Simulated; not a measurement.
# Mo2Br: a trial structure relaxed

Aim: relax a trial structure of Mo2Br and see where it ends.

Method: DFT PBE, scalar-relativistic, plane waves, PAW.

## Step 1: The starting structure

It takes space group Fm-3m (No. 225, cubic). Conventional cell: a = 6.105 Å, b = 6.105 Å, c = 6.105 Å, α = 90.00°, β = 90.00°, γ = 90.00°. Mo (site symmetry -43m) has 4 Br at 2.64 Å in its first shell of neighbours. Br (site symmetry m-3m) has 8 Mo at 2.64 Å in its first shell of neighbours.

As a file:

```cif
data_structure
_symmetry_space_group_name_H-M 'Fm-3m'
_symmetry_Int_Tables_number 225
_cell_length_a 6.1055
_cell_length_b 6.1055
_cell_length_c 6.1055
_cell_angle_alpha 90.000
_cell_angle_beta 90.000
_cell_angle_gamma 90.000
_cell_volume 227.59
loop_
_atom_site_label
_atom_site_type_symbol
_atom_site_symmetry_multiplicity
_atom_site_Wyckoff_symbol
_atom_site_fract_x
_atom_site_fract_y
_atom_site_fract_z
_atom_site_occupancy
Mo1 Mo 8 c 0.25000 0.75000 0.75000 1
Br1 Br 4 a 0.00000 0.00000 0.00000 1
```

A structure generator made this guess: species swapped into a database cell of CrH2 (Fm-3m, No. 225), with Br on the Cr sites and Mo on the H sites. The dimensions are guesses.

## Step 2: A first look at the guess

The input, input.yaml:

```yaml
crystal:
  lattice:
    - [0.0, 3.05274685, 3.05274685]
    - [3.05274685, 0.0, 3.05274685]
    - [3.05274685, 3.05274685, 0.0]
  atoms:
    - { symbol: Mo, position: [0.25, 0.25, 0.25], spin: 1.0 }
    - { symbol: Mo, position: [0.75, 0.75, 0.75], spin: -1.0 }
    - { symbol: Br, position: [0.0, 0.0, 0.0] }
basis:
  ecutwfc: 420
kpoints:
  mp_grid: { grid: [6, 6, 6] }
hamiltonian:
  xc: pbe
scf:
  occupations: { method: gaussian, width: 0.1 }
  lower_state_search: "off"
output:
  forces: true
  stress: true
  eigenvalues: true
  populations: true
magnetization:
  spin_polarized: true
```

The run is started by

```sh
> dft run input.yaml --threads 1 --pin off --max-ram 2560MiB --backend cpu --events-out ev --progress --plain --runs-dir out
```

What it wrote (excerpt; [...] marks lines left out):

```text
[...]
SCF converged after 27 iterations
Magnetization: 0.0002 μB (17.5001 up, 17.4999 down)
Absolute magnetization: 0.0002 μB (∫|ρ↑−ρ↓|, with the PAW one-centre terms)
Spin contamination: 0.0000 ħ² per cell (⟨S²⟩ above its minimum at these occupations)
Per-site moments (μB) at R_I (Å): [(2.483258632607079e-5, 1.0905494834119558), (0.00013085436907412423, 1.0905494834119558), (1.3717688387895592e-6, 1.0905494834119558)]
Free energy (F): -12690.413590 eV
[...]
E sigma→0 (E₀):  -12690.399760 eV
Entropy (-TS):   -0.027661 eV (-9.220 meV/atom)
Fermi energy:    15.253958 eV
[...]
--- Forces (eV/Å), atoms counted from 1 ---
  atom   1  Mo     0.00000000    -0.00000000    -0.00000000
  atom   2  Mo    -0.00000000     0.00000000     0.00000000
  atom   3  Br    -0.00000000     0.00000000     0.00000000
[...]
--- Stress (GPa, compression-positive) ---
       -9.148937      -0.000000       0.000000
       -0.000000      -9.148937      -0.000000
        0.000000      -0.000000      -9.148937
  P = ⅓ Tr σ = -9.1489 GPa (-91.489 kbar)
--- Band table (eV; the first three rows and the last of 32) ---
[... band rows left out ...]
[...]
--- Löwdin populations: 3 sites ---
  site symbol       q [e]    m [muB]
     0     Mo     14.1283     0.0000
     1     Mo     14.1283     0.0002
     2     Br      6.4165     0.0000
  spilling = 0.009343 (of n_electrons = 35.000000)
```

Run time: 24 s. Hardware: 1 thread of Intel Xeon at 2.50GHz (Skylake/Cascade Lake), shared host; peak memory 0.36 GiB.

By site:

| atom | Löwdin electrons |
| --- | --- |
| Mo1 | 14.13 |
| Mo2 | 14.13 |
| Br3 | 6.42 |

The Löwdin counts miss 0.33 of the 35 electrons, which the atomic orbitals do not span, so they are no charges.

The probe gives pressure -9.1 GPa, largest force 0.00 eV/Å, gap on this mesh none (metal). A guess like this is first relaxed loosely on the coarse mesh.

(Part 1 of 3 ends here.)
